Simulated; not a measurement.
# TiAl3: scans of the energy surface, part 2 of 3

The task, for TiAl3: disturb the structure and relax it again and break the symmetry and see whether a relaxation comes back.

DFT r2SCAN, scalar-relativistic, plane waves, PAW. The steps go on from the part before.

### 5 Relaxation of the disturbed structure

input.yaml reads:

```yaml
crystal:
  lattice:
    - [3.95567125, 0.0, 0.0]
    - [0.0, 3.95567125, 0.0]
    - [0.0, 0.0, 7.9113425]
  atoms:
    - { symbol: Ti, position: [0.0021475319, -0.003480999, -0.0116722731] }
    - { symbol: Ti, position: [0.0021475319, -0.003480999, 0.4883277269] }
    - { symbol: Al, position: [0.4849672764, 0.5243669933, 0.0817059118] }
    - { symbol: Al, position: [0.5021475319, 0.496519001, 0.4883277269] }
    - { symbol: Al, position: [0.5021475319, -0.003480999, 0.2383277269] }
    - { symbol: Al, position: [0.5021475319, -0.003480999, 0.7383277269] }
    - { symbol: Al, position: [0.0021475319, 0.496519001, 0.2383277269] }
    - { symbol: Al, position: [0.0021475319, 0.496519001, 0.7383277269] }
basis:
  ecutwfc: 500
kpoints:
  mp_grid: { grid: [8, 8, 4] }
hamiltonian:
  xc: r2scan
scf:
  occupations: { method: gaussian, width: 0.15 }
output:
  forces: true
  stress: true
  eigenvalues: true
relax:
  adjacent_minimum: "off"
  f_tol: 0.01
  max_steps: 80
  cell: { stress_tol: 0.1 }
```

On the command line:

```sh
$ dft run input.yaml --threads 2 --pin off --max-ram 5120MiB --backend cpu --events-out ev --progress --plain --runs-dir out
```

Output:

```text
Warning: RAYON_NUM_THREADS=2 ignored (pool sized by the plan → 2); use --threads N
[... 10 set-up lines as earlier in the session ...]
Crystal: 8 atoms, lattice volume = 123.791 Å³
Basis set: ecut = 500 eV, 3117 PW (Γ), exchange–correlation on 120×120×240 points (64 copies of the dense FFT grid, shifted against one another)
Bands: 29, of which v1, the nominal top of the filled ones, is band 21 counted from 1 (20 counted from 0)
Symmetry: 1 space group operations
Space group: P1 (ITA 1), of the structure as read, at distance tolerance 5.0e-5 Å
k-points: 132 of 256 (time reversal used)
[... 10 set-up lines as earlier in the session ...]
SCF iter   1: F=—  HF=-8252.238161 eV  |F-HF|=—  |Δ(HF+E_count)|=         —  Δρ=1.05e-2  dr2=1.60e-1  dr2_τ=7.26e-2  ethr=1.77e-3  ⟨swp⟩=6.5  Hψ=19300  notcnv=0
preconditioner: auto → Kerker (q_TF=auto, 2.279 Å⁻¹)  [metal: Δε(μ)=0.008 eV  Ē_g=5.786 eV  σ=0.150 eV  W_gap=0.03  n_scr=28 (ndim 8)  ℏωp=17.0 eV  f_vac=0.000  D(μ)=4.04/eV (n_scr^D=38)]
SCF iter   2: F=—  HF=-8252.337119 eV  |F-HF|=—  |Δ(HF+E_count)|=   9.90e-2  Δρ=5.27e-3  dr2=4.62e-2  dr2_τ=5.16e-3  ethr=3.82e-4  ⟨swp⟩=2.0  Hψ=8228  notcnv=0  defer=226
SCF iter   3: F=—  HF=-8252.333564 eV  |F-HF|=—  |Δ(HF+E_count)|=   3.56e-3  Δρ=2.62e-3  dr2=8.40e-3  dr2_τ=1.86e-4  ethr=1.10e-4  ⟨swp⟩=2.0  Hψ=5045  notcnv=0  defer=226
SCF iter   4: F=—  HF=-8252.334762 eV  |F-HF|=—  |Δ(HF+E_count)|=   1.20e-3  Δρ=3.12e-3  dr2=2.96e-2  dr2_τ=9.08e-4  ethr=2.00e-5  ⟨swp⟩=2.6  Hψ=6124  notcnv=0  defer=226  recentre
SCF iter   5: F=—  HF=-8252.332815 eV  |F-HF|=—  |Δ(HF+E_count)|=   1.95e-3  Δρ=3.44e-4  dr2=2.03e-4  dr2_τ=1.16e-5  ethr=2.00e-5  ⟨swp⟩=2.0  Hψ=4365  notcnv=0  defer=226
SCF iter   6: F=—  HF=-8252.332846 eV  |F-HF|=—  |Δ(HF+E_count)|=   3.12e-5  Δρ=1.67e-4  dr2=3.96e-5  dr2_τ=1.29e-6  ethr=4.83e-7  ⟨swp⟩=2.6  Hψ=5020  notcnv=0  defer=226
SCF iter   7: F=—  HF=-8252.332835 eV  |F-HF|=—  |Δ(HF+E_count)|=   1.06e-5  Δρ=2.20e-5  dr2=1.05e-6  dr2_τ=3.02e-8  ethr=9.43e-8  ⟨swp⟩=2.5  Hψ=5569  notcnv=0  defer=226
SCF iter   8: F=-8252.332835 eV  HF=-8252.332835 eV  |F-HF|=1.73e-8  |Δ(HF+E_count)|=   1.97e-8  Δρ=4.51e-6  dr2=3.33e-8  dr2_τ=2.03e-9  ethr=2.38e-10  ⟨swp⟩=8.4  Hψ=16332  notcnv=0
SCF 1 converged in 8 iterations: F = -8252.332835 eV  dr2 = 3.33e-8
relax step   1: F+E_penalty+E_count = -8252.33283512 eV  Δ(F+E_penalty+E_count) = +0.000e0 eV  max|allowed force component| = 6.074e0 eV/Å  Δτ_max = 0.0000 Å  P = +6.530 GPa  Ω = 123.791 Å³  (8 SCF iters, dr2 threshold 1.00e-7 eV, accepted)
Crystal: 8 atoms, lattice volume = 124.279 Å³
Basis set: ecut = 500 eV, 3151 PW (Γ), exchange–correlation on 120×120×240 points (64 copies of the dense FFT grid, shifted against one another)
Initial density: handed on by an earlier stage of this run
Initial wavefunctions: those handed on with the density
iter 1 solved again at ethr=6.30e-4 eV; its pass at ethr=3.10e-3 eV (dr2=2.65e-1 eV) is discarded
SCF iter   1: F=—  HF=-8253.437996 eV  |F-HF|=—  |Δ(HF+E_count)|=         —  Δρ=7.99e-3  dr2=2.61e-1  dr2_τ=1.89e-1  ethr=6.30e-4  ⟨swp⟩=1.0  Hψ=20285  notcnv=0
preconditioner: auto → Kerker (q_TF=auto, 2.277 Å⁻¹)  [metal: Δε(μ)=0.017 eV  Ē_g=5.680 eV  σ=0.150 eV  W_gap=0.06  n_scr=28 (ndim 8)  ℏωp=17.0 eV  f_vac=0.000  D(μ)=4.30/eV (n_scr^D=38)]
SCF iter   2: F=—  HF=-8253.527879 eV  |F-HF|=—  |Δ(HF+E_count)|=   8.99e-2  Δρ=6.50e-3  dr2=1.38e-1  dr2_τ=4.55e-3  ethr=6.22e-4  ⟨swp⟩=2.3  Hψ=5730  notcnv=0  defer=1
SCF iter   3: F=—  HF=-8253.520914 eV  |F-HF|=—  |Δ(HF+E_count)|=   6.97e-3  Δρ=4.57e-3  dr2=8.27e-2  dr2_τ=2.08e-3  ethr=3.29e-4  ⟨swp⟩=2.0  Hψ=5273  notcnv=0  defer=8
SCF iter   4: F=—  HF=-8253.513526 eV  |F-HF|=—  |Δ(HF+E_count)|=   7.39e-3  Δρ=1.08e-3  dr2=3.52e-3  dr2_τ=2.92e-4  ethr=1.97e-4  ⟨swp⟩=1.6  Hψ=4204  notcnv=0  defer=8
SCF iter   5: F=—  HF=-8253.513154 eV  |F-HF|=—  |Δ(HF+E_count)|=   3.72e-4  Δρ=3.85e-4  dr2=3.37e-4  dr2_τ=1.07e-5  ethr=8.37e-6  ⟨swp⟩=2.1  Hψ=4780  notcnv=0  defer=8
SCF iter   6: F=—  HF=-8253.513128 eV  |F-HF|=—  |Δ(HF+E_count)|=   2.55e-5  Δρ=1.46e-4  dr2=3.64e-5  dr2_τ=1.03e-6  ethr=8.03e-7  ⟨swp⟩=2.3  Hψ=5125  notcnv=0  defer=5
SCF iter   7: F=—  HF=-8253.513128 eV  |F-HF|=—  |Δ(HF+E_count)|=   1.60e-7  Δρ=5.11e-5  dr2=5.42e-6  dr2_τ=8.31e-8  ethr=8.66e-8  ⟨swp⟩=2.2  Hψ=5263  notcnv=0  defer=5
SCF iter   8: F=-8253.513129 eV  HF=-8253.513129 eV  |F-HF|=6.34e-8  |Δ(HF+E_count)|=   8.14e-7  Δρ=1.03e-5  dr2=2.42e-7  dr2_τ=9.89e-9  ethr=1.90e-9  ⟨swp⟩=5.2  Hψ=17529  notcnv=0
SCF 2 converged in 8 iterations: F = -8253.513129 eV  dr2 = 2.42e-7
relax step   2: F+E_penalty+E_count = -8253.51312888 eV  Δ(F+E_penalty+E_count) = -1.180e0 eV  max|allowed force component| = 3.971e0 eV/Å  Δτ_max = 0.1945 Å  P = +2.708 GPa  Ω = 124.279 Å³  energy of the carried Pulay correction = -9.341e-5 eV  (8 SCF iters, dr2 threshold 8.00e-7 eV, accepted)
Crystal: 8 atoms, lattice volume = 123.889 Å³
Basis set: ecut = 500 eV, 3111 PW (Γ), exchange–correlation on 120×120×240 points (64 copies of the dense FFT grid, shifted against one another)
iter 1 solved again at ethr=4.50e-4 eV; its pass at ethr=3.10e-3 eV (dr2=1.89e-1 eV) is discarded
SCF iter   1: F=—  HF=-8254.206928 eV  |F-HF|=—  |Δ(HF+E_count)|=         —  Δρ=5.87e-3  dr2=1.86e-1  dr2_τ=5.35e-2  ethr=4.50e-4  ⟨swp⟩=1.0  Hψ=20047  notcnv=0
preconditioner: auto → Kerker (q_TF=auto, 2.278 Å⁻¹)  [metal: Δε(μ)=0.001 eV  Ē_g=5.699 eV  σ=0.150 eV  W_gap=0.00  n_scr=28 (ndim 8)  ℏωp=17.0 eV  f_vac=0.000  D(μ)=4.50/eV (n_scr^D=38)]
SCF iter   2: F=—  HF=-8254.221997 eV  |F-HF|=—  |Δ(HF+E_count)|=   1.51e-2  Δρ=3.80e-3  dr2=7.49e-2  dr2_τ=7.63e-4  ethr=4.42e-4  ⟨swp⟩=1.6  Hψ=4011  notcnv=0
SCF iter   3: F=—  HF=-8254.217544 eV  |F-HF|=—  |Δ(HF+E_count)|=   4.45e-3  Δρ=5.63e-3  dr2=9.63e-2  dr2_τ=3.28e-3  ethr=1.78e-4  ⟨swp⟩=2.2  Hψ=6140  notcnv=0  defer=3
SCF iter   4: F=—  HF=-8254.210180 eV  |F-HF|=—  |Δ(HF+E_count)|=   7.36e-3  Δρ=1.56e-3  dr2=6.86e-3  dr2_τ=3.60e-4  ethr=1.78e-4  ⟨swp⟩=2.1  Hψ=5227  notcnv=0  defer=5
SCF iter   5: F=—  HF=-8254.209721 eV  |F-HF|=—  |Δ(HF+E_count)|=   4.59e-4  Δρ=2.77e-4  dr2=1.27e-4  dr2_τ=6.93e-6  ethr=1.63e-5  ⟨swp⟩=1.6  Hψ=3978  notcnv=0  defer=7
SCF iter   6: F=—  HF=-8254.209733 eV  |F-HF|=—  |Δ(HF+E_count)|=   1.19e-5  Δρ=1.16e-4  dr2=2.38e-5  dr2_τ=5.97e-7  ethr=3.03e-7  ⟨swp⟩=2.0  Hψ=5367  notcnv=0  defer=7
SCF iter   7: F=—  HF=-8254.209736 eV  |F-HF|=—  |Δ(HF+E_count)|=   2.26e-6  Δρ=3.99e-5  dr2=2.83e-6  dr2_τ=4.38e-8  ethr=5.66e-8  ⟨swp⟩=2.0  Hψ=5306  notcnv=0  defer=7
SCF iter   8: F=-8254.209737 eV  HF=-8254.209737 eV  |F-HF|=1.00e-7  |Δ(HF+E_count)|=   1.16e-6  Δρ=9.19e-6  dr2=1.71e-7  dr2_τ=4.99e-9  ethr=1.90e-9  ⟨swp⟩=6.6  Hψ=17579  notcnv=0
SCF 3 converged in 8 iterations: F = -8254.209737 eV  dr2 = 1.71e-7
relax step   3: F+E_penalty+E_count = -8254.20973680 eV  Δ(F+E_penalty+E_count) = -6.966e-1 eV  max|allowed force component| = 2.125e0 eV/Å  Δτ_max = 0.1948 Å  P = +0.974 GPa  Ω = 123.889 Å³  energy of the carried Pulay correction = -1.882e-5 eV  (8 SCF iters, dr2 threshold 8.00e-7 eV, accepted)
Crystal: 8 atoms, lattice volume = 123.615 Å³
Basis set: ecut = 500 eV, 3103 PW (Γ), exchange–correlation on 120×120×240 points (64 copies of the dense FFT grid, shifted against one another)
iter 1 solved again at ethr=3.10e-4 eV; its pass at ethr=3.10e-3 eV (dr2=1.30e-1 eV) is discarded
SCF iter   1: F=—  HF=-8254.461404 eV  |F-HF|=—  |Δ(HF+E_count)|=         —  Δρ=5.40e-3  dr2=1.33e-1  dr2_τ=1.22e-1  ethr=3.10e-4  ⟨swp⟩=1.0  Hψ=20287  notcnv=0
preconditioner: auto → Kerker (q_TF=auto, 2.279 Å⁻¹)  [metal: Δε(μ)=0.011 eV  Ē_g=5.731 eV  σ=0.150 eV  W_gap=0.04  n_scr=28 (ndim 8)  ℏωp=17.0 eV  f_vac=0.000  D(μ)=4.64/eV (n_scr^D=38)]
SCF iter   2: F=—  HF=-8254.521965 eV  |F-HF|=—  |Δ(HF+E_count)|=   6.06e-2  Δρ=3.72e-3  dr2=5.91e-2  dr2_τ=7.68e-4  ethr=3.10e-4  ⟨swp⟩=2.3  Hψ=5475  notcnv=0  defer=1
SCF iter   3: F=—  HF=-8254.519185 eV  |F-HF|=—  |Δ(HF+E_count)|=   2.78e-3  Δρ=4.79e-3  dr2=7.96e-2  dr2_τ=2.13e-3  ethr=1.41e-4  ⟨swp⟩=2.2  Hψ=6026  notcnv=0  defer=13
SCF iter   4: F=—  HF=-8254.513065 eV  |F-HF|=—  |Δ(HF+E_count)|=   6.12e-3  Δρ=7.26e-4  dr2=1.23e-3  dr2_τ=9.45e-5  ethr=1.41e-4  ⟨swp⟩=1.9  Hψ=4552  notcnv=0  defer=13
SCF iter   5: F=—  HF=-8254.513010 eV  |F-HF|=—  |Δ(HF+E_count)|=   5.47e-5  Δρ=2.68e-4  dr2=1.04e-4  dr2_τ=8.31e-6  ethr=2.94e-6  ⟨swp⟩=2.1  Hψ=4901  notcnv=0  defer=13
SCF iter   6: F=—  HF=-8254.513012 eV  |F-HF|=—  |Δ(HF+E_count)|=   2.49e-6  Δρ=1.12e-4  dr2=1.66e-5  dr2_τ=9.53e-7  ethr=2.47e-7  ⟨swp⟩=2.1  Hψ=5141  notcnv=0  defer=15
SCF iter   7: F=—  HF=-8254.513016 eV  |F-HF|=—  |Δ(HF+E_count)|=   3.56e-6  Δρ=3.36e-5  dr2=1.64e-6  dr2_τ=2.01e-8  ethr=3.94e-8  ⟨swp⟩=2.0  Hψ=5376  notcnv=0  defer=15
SCF iter   8: F=-8254.513017 eV  HF=-8254.513017 eV  |F-HF|=2.65e-8  |Δ(HF+E_count)|=   7.86e-7  Δρ=6.64e-6  dr2=7.00e-8  dr2_τ=2.01e-9  ethr=1.90e-9  ⟨swp⟩=7.4  Hψ=17631  notcnv=0
SCF 4 converged in 8 iterations: F = -8254.513017 eV  dr2 = 7.00e-8
relax step   4: F+E_penalty+E_count = -8254.51301671 eV  Δ(F+E_penalty+E_count) = -3.033e-1 eV  max|allowed force component| = 5.249e-1 eV/Å  Δτ_max = 0.2000 Å  P = +0.276 GPa  Ω = 123.615 Å³  energy of the carried Pulay correction = +3.400e-5 eV  (8 SCF iters, dr2 threshold 8.00e-7 eV, accepted)
Crystal: 8 atoms, lattice volume = 123.841 Å³
iter 1 solved again at ethr=3.92e-5 eV; its pass at ethr=3.10e-3 eV (dr2=1.65e-2 eV) is discarded
SCF iter   1: F=—  HF=-8254.528683 eV  |F-HF|=—  |Δ(HF+E_count)|=         —  Δρ=1.93e-3  dr2=1.60e-2  dr2_τ=1.39e-2  ethr=3.92e-5  ⟨swp⟩=1.1  Hψ=17322  notcnv=0
preconditioner: auto → Kerker (q_TF=auto, 2.278 Å⁻¹)  [metal: Δε(μ)=0.011 eV  Ē_g=5.736 eV  σ=0.150 eV  W_gap=0.04  n_scr=28 (ndim 8)  ℏωp=17.0 eV  f_vac=0.000  D(μ)=4.65/eV (n_scr^D=38)]
SCF iter   2: F=—  HF=-8254.535690 eV  |F-HF|=—  |Δ(HF+E_count)|=   7.01e-3  Δρ=1.68e-3  dr2=8.50e-3  dr2_τ=2.53e-4  ethr=3.82e-5  ⟨swp⟩=2.1  Hψ=5397  notcnv=0
SCF iter   3: F=—  HF=-8254.535266 eV  |F-HF|=—  |Δ(HF+E_count)|=   4.23e-4  Δρ=1.43e-3  dr2=8.07e-3  dr2_τ=2.07e-4  ethr=2.02e-5  ⟨swp⟩=2.0  Hψ=4399  notcnv=0
SCF iter   4: F=—  HF=-8254.534556 eV  |F-HF|=—  |Δ(HF+E_count)|=   7.10e-4  Δρ=1.66e-4  dr2=8.68e-5  dr2_τ=2.85e-6  ethr=1.92e-5  ⟨swp⟩=1.2  Hψ=3880  notcnv=0
SCF iter   5: F=—  HF=-8254.534554 eV  |F-HF|=—  |Δ(HF+E_count)|=   2.14e-6  Δρ=7.43e-5  dr2=6.93e-6  dr2_τ=3.67e-7  ethr=2.07e-7  ⟨swp⟩=2.0  Hψ=5207  notcnv=0
SCF iter   6: F=—  HF=-8254.534555 eV  |F-HF|=—  |Δ(HF+E_count)|=   1.16e-6  Δρ=4.44e-5  dr2=3.04e-6  dr2_τ=2.45e-7  ethr=1.65e-8  ⟨swp⟩=2.1  Hψ=5535  notcnv=0
SCF iter   7: F=-8254.534555 eV  HF=-8254.534555 eV  |F-HF|=3.01e-8  |Δ(HF+E_count)|=   1.06e-7  Δρ=1.21e-5  dr2=1.97e-7  dr2_τ=3.66e-9  ethr=1.90e-9  ⟨swp⟩=5.4  Hψ=16588  notcnv=0
SCF 5 converged in 7 iterations: F = -8254.534555 eV  dr2 = 1.97e-7
relax step   5: F+E_penalty+E_count = -8254.53455538 eV  Δ(F+E_penalty+E_count) = -2.154e-2 eV  max|allowed force component| = 6.644e-3 eV/Å  Δτ_max = 0.0664 Å  P = -0.004 GPa  Ω = 123.841 Å³  energy of the carried Pulay correction = -9.476e-6 eV  (7 SCF iters, dr2 threshold 8.00e-7 eV, accepted)
Initial wavefunctions: pseudopotential atomic-orbital guess (no wavefunctions were taken with the density)
iter 1 solved again at ethr=6.80e-7 eV; its pass at ethr=3.10e-3 eV (dr2=2.86e-4 eV) is discarded
SCF iter   1: F=—  HF=-8254.534580 eV  |F-HF|=—  |Δ(HF+E_count)|=         —  Δρ=1.22e-5  dr2=1.97e-7  dr2_τ=6.58e-9  ethr=6.80e-7  ⟨swp⟩=2.6  Hψ=27123  notcnv=0
eigensolver tolerance schedule: the retry pair's looser diagonalisation over-reported the residual by 1450.55 of it (diagonalisation noise at 0.47 of the residual, at the tolerance the schedule requests for it); recorded, not acted on — ethr = c·dr2/N_el stays at c = 1.0e-1
SCF iter   2: F=—  HF=-8254.534584 eV  |F-HF|=—  |Δ(HF+E_count)|=   3.45e-6  Δρ=8.40e-6  dr2=9.42e-8  dr2_τ=2.05e-9  ethr=4.69e-10  ⟨swp⟩=2.2  Hψ=5018  notcnv=0
SCF iter   3: F=—  HF=-8254.534584 eV  |F-HF|=—  |Δ(HF+E_count)|=   3.83e-8  Δρ=7.61e-6  dr2=1.43e-7  dr2_τ=3.73e-9  ethr=2.24e-10  ⟨swp⟩=2.3  Hψ=5363  notcnv=0
SCF iter   4: F=—  HF=-8254.534584 eV  |F-HF|=—  |Δ(HF+E_count)|=   1.01e-8  Δρ=2.75e-6  dr2=1.82e-8  dr2_τ=6.69e-10  ethr=2.24e-10  ⟨swp⟩=2.3  Hψ=5345  notcnv=0
SCF iter   5: F=—  HF=-8254.534584 eV  |F-HF|=—  |Δ(HF+E_count)|=   1.08e-9  Δρ=9.02e-7  dr2=1.78e-9  dr2_τ=7.49e-11  ethr=4.34e-11  ⟨swp⟩=2.0  Hψ=4524  notcnv=0
SCF iter   6: F=-8254.534584 eV  HF=-8254.534584 eV  |F-HF|=3.82e-11  |Δ(HF+E_count)|=  4.00e-11  Δρ=1.64e-7  dr2=7.88e-11  dr2_τ=8.08e-13  ethr=1.00e-12  ⟨swp⟩=3.1  Hψ=13097  notcnv=0
SCF 6 converged in 6 iterations: F = -8254.534584 eV  dr2 = 7.88e-11
relax step   6: F+E_penalty+E_count = -8254.53458356 eV  Δ(F+E_penalty+E_count) = -2.818e-5 eV  max|allowed force component| = 6.753e-3 eV/Å  Δτ_max = 0.0000 Å  P = -0.006 GPa  Ω = 123.841 Å³  stress off target by 1.05e-2 GPa  SCF on the basis re-selected at this cell (its energy is not comparable with the rows above)  (6 SCF iters)
basis re-selected at this cell: Δ(F+E_penalty+E_count) = -2.818e-5 eV, ΔP = -0.002 GPa vs the last step (what re-selecting the basis moved, of the pressure what is left beyond the Pulay correction that the steps carried, after the strain that the cell walked since its last selection, with what the two solves' SCF thresholds leave and, on support functions, any second-order correction that the steps lacked; it is no measure of the basis error at this ecutwfc). This SCF's stress stands 1.05e-2 GPa from its target on what of the cell is left free (relax.cell.stress_tol is 1.00e-1 GPa) and its largest allowed force component is 6.75e-3 eV/Å (relax.f_tol is 1.00e-2 eV/Å): within both
SCF converged after 6 iterations
Free energy (F): -8254.534584 eV
Harris-Foulkes:  -8254.534584 eV  (|F-HF|=3.82e-11)
Internal energy: -8254.482289 eV  (E = F + TS)
E sigma→0 (E₀):  -8254.508436 eV
Entropy (-TS):   -0.052295 eV (-6.537 meV/atom)
Fermi energy:    10.500668 eV
--- Per-component energies (eV) ---
  E_band       = -324.121728
  E_kinetic    = 693.223256
  E_local      = -2361.853733  (includes V_loc(G=0)·N_el)
  E_nonlocal   = 76.113939
  E_hartree    = 1042.596379
  E_xc         = -410.134902
  E_vxc        = -457.660090  (∫ρ·V_xc dr)
  E_paw        = -4955.158075  (= ΣΔE_a)
  E_vpaw       = -384.703711  (= ΣTr[D̂ρ^β])
  E_aug_tail   = 0.000183  (compensation charges beyond the density's cutoff)
  E_vtau       = 25.565738  (kinetic-family band-sum trace: ∫τ·v_τ [+ j·A + Jᵃ·Aᵃ] dr)
  E_ewald      = -2338.401774
  E_core_change = -0.867563  (= ΣΔE_core)
  E_smearing   = -0.052295  (= −TS)
  E_closure    = 0.000000  (closes the sum)
  Σ components = -8254.534584   (vs F -8254.534584, Δ=0.00e0)
--- Forces (eV/Å), atoms counted from 1 ---
  atom   1  Ti    -0.00034400     0.00056946     0.00125491
  atom   2  Ti    -0.00015656     0.00025503     0.00090977
  atom   3  Al     0.00188477    -0.00317293    -0.00675389
  atom   4  Al     0.00012320    -0.00019703    -0.00041808
  atom   5  Al     0.00068616     0.00327061     0.00230776
  atom   6  Al    -0.00034111    -0.00017132     0.00034791
  atom   7  Al    -0.00194658    -0.00109546     0.00199213
  atom   8  Al     0.00009395     0.00054187     0.00035380
  max |Σ_I F_I| component: 5.68e-6 eV/Å
--- Stress (GPa, compression-positive) ---
       -0.009395      -0.000086      -0.002239
       -0.000086      -0.008495       0.003863
       -0.002239       0.003863       0.000722
  P = ⅓ Tr σ = -0.0057 GPa (-0.057 kbar)
--- Band table (eV; the first three rows and the last of 132) ---
  k-point 0: bands = ["-48.8517", "-48.8507", "-24.1245", "-24.1026", "-24.1026", "-24.1025", "-24.1010", "-24.1010", "-0.9749", "1.1461", "2.0079", "7.3132", "7.3139", "8.0683", "8.0684", "8.1310", "8.1311", "8.1322", "8.2228", "10.6487", "10.6488", "10.6488", "10.9163", "11.1837", "11.2061", "11.2062", "11.4447", "11.6945", "12.2230"]
  k-point 1: bands = ["-48.8515", "-48.8509", "-24.1213", "-24.1058", "-24.1024", "-24.1024", "-24.1012", "-24.1012", "-0.8144", "0.4197", "2.9928", "6.1407", "7.4164", "8.0462", "8.0825", "8.0825", "8.1272", "8.1273", "8.7925", "10.4890", "10.6825", "10.6826", "10.6855", "10.8745", "11.0544", "11.0545", "11.8399", "12.5002", "12.6069"]
  k-point 2: bands = ["-48.8513", "-48.8511", "-24.1136", "-24.1134", "-24.1019", "-24.1019", "-24.1017", "-24.1017", "-0.3403", "-0.3388", "4.5072", "4.5078", "7.6972", "7.6979", "8.1093", "8.1094", "8.1108", "8.1109", "9.5578", "9.5579", "10.7775", "10.7777", "10.8155", "10.8156", "10.8166", "10.8166", "12.6831", "12.6848", "13.5285"]
  k-point 131: bands = ["-48.8496", "-48.8494", "-24.1204", "-24.1204", "-24.1203", "-24.1203", "-24.1093", "-24.1091", "3.3573", "3.3594", "4.3966", "4.3967", "4.3981", "4.3981", "5.7167", "5.7172", "7.9453", "7.9461", "7.9639", "7.9639", "7.9654", "7.9654", "11.5888", "11.5892", "11.9423", "11.9425", "13.0860", "13.0873", "13.2231"]
--- Relaxed structure (5 steps of the walk, 5 accepted, 1 SCFs on fresh bases) ---
  F+E_penalty+E_count = -8254.53458356 eV   max|allowed force component| = 6.753e-3 eV/Å   (the final SCF, on the basis selected at the relaxed cell)
  cell:  # Å, volume = 123.8408 Å³
    - [3.956298833052419, 1.9549174391465646e-6, 4.9578482950605904e-5]
    - [1.9549174391465646e-6, 3.9562738081605193, -8.552754884692397e-5]
    - [9.915696590121181e-5, -0.00017105509769384795, 7.912034544626467]
  atoms:
    - { symbol: Ti, position: [-1.1949240134186628e-5, 2.031856508255831e-5, -3.179341847956453e-5] }
    - { symbol: Ti, position: [9.797552049154675e-6, -1.6484550241685257e-5, 0.4999901660409233] }
    - { symbol: Al, position: [0.49994304445552995, 0.5000960512648889, 0.0001069187333571215] }
    - { symbol: Al, position: [0.5000098868971262, 0.499983106961598, 0.49999012030375317] }
    - { symbol: Al, position: [0.4999987444522377, -9.908548046125615e-5, 0.24997100337791633] }
    - { symbol: Al, position: [0.5000040747084742, 2.1423714074358167e-5, 0.7499989747175344] }
    - { symbol: Al, position: [5.840660266885037e-5, 0.49999985517198464, 0.249975500308471] }
    - { symbol: Al, position: [-1.2005727952192731e-5, 0.4999948146530742, 0.749999110036524] }
```

Run time: 5.2 min. Hardware: 2 threads of Arm Neoverse V2, shared host; peak memory 0.89 GiB.

Relaxation path:

```
step  E - E(step 1) (eV/cell)  largest force component (eV/Å)  pressure (GPa)  volume (Å³)
   1                   0.0000                          6.0745            6.53       123.79
   2                  -1.1803                          3.9706            2.71       124.28
   3                  -1.8769                          2.1248            0.97       123.89
   4                  -2.1802                          0.5249            0.28       123.61
   5                  -2.2017                          0.0066            0.00       123.84
   6                  -2.2017                          0.0068           -0.01       123.84
```

Step 1 is the start. Step 6 repeats the geometry before it on a plane-wave basis chosen anew for that cell, so its energy need not be comparable with the rows above.

|  | before | after | change |
| --- | --- | --- | --- |
| a (Å) | 3.956 | 3.956 | 0.0 % |
| b (Å) | 3.956 | 3.956 | 0.0 % |
| c (Å) | 7.911 | 7.912 | 0.0 % |
| volume (Å³/atom) | 15.47 | 15.48 | 0.0 % |
| shortest distance (Å) | 2.242 | 2.796 | +24.7 % |
| space group (0.01 Å) | P1 | Pm-3m | changed |

### 6 The disturbance

A zone-boundary wave of random shape, sigma 0.15 Å. Displacements in the unstrained cell, with the mean shift removed:

```csv
atom,ux (Å),uy (Å),uz (Å)
Ti1,-0.033,0.099,-0.205
Ti2,0.033,-0.099,0.205
Al3,0.070,-0.026,0.144
Al4,-0.070,0.026,-0.144
Al5,-0.218,0.021,-0.047
Al6,0.218,-0.021,0.047
Al7,0.100,0.036,-0.048
Al8,-0.100,-0.036,0.048
```

(Part 2 of 3 ends here.)
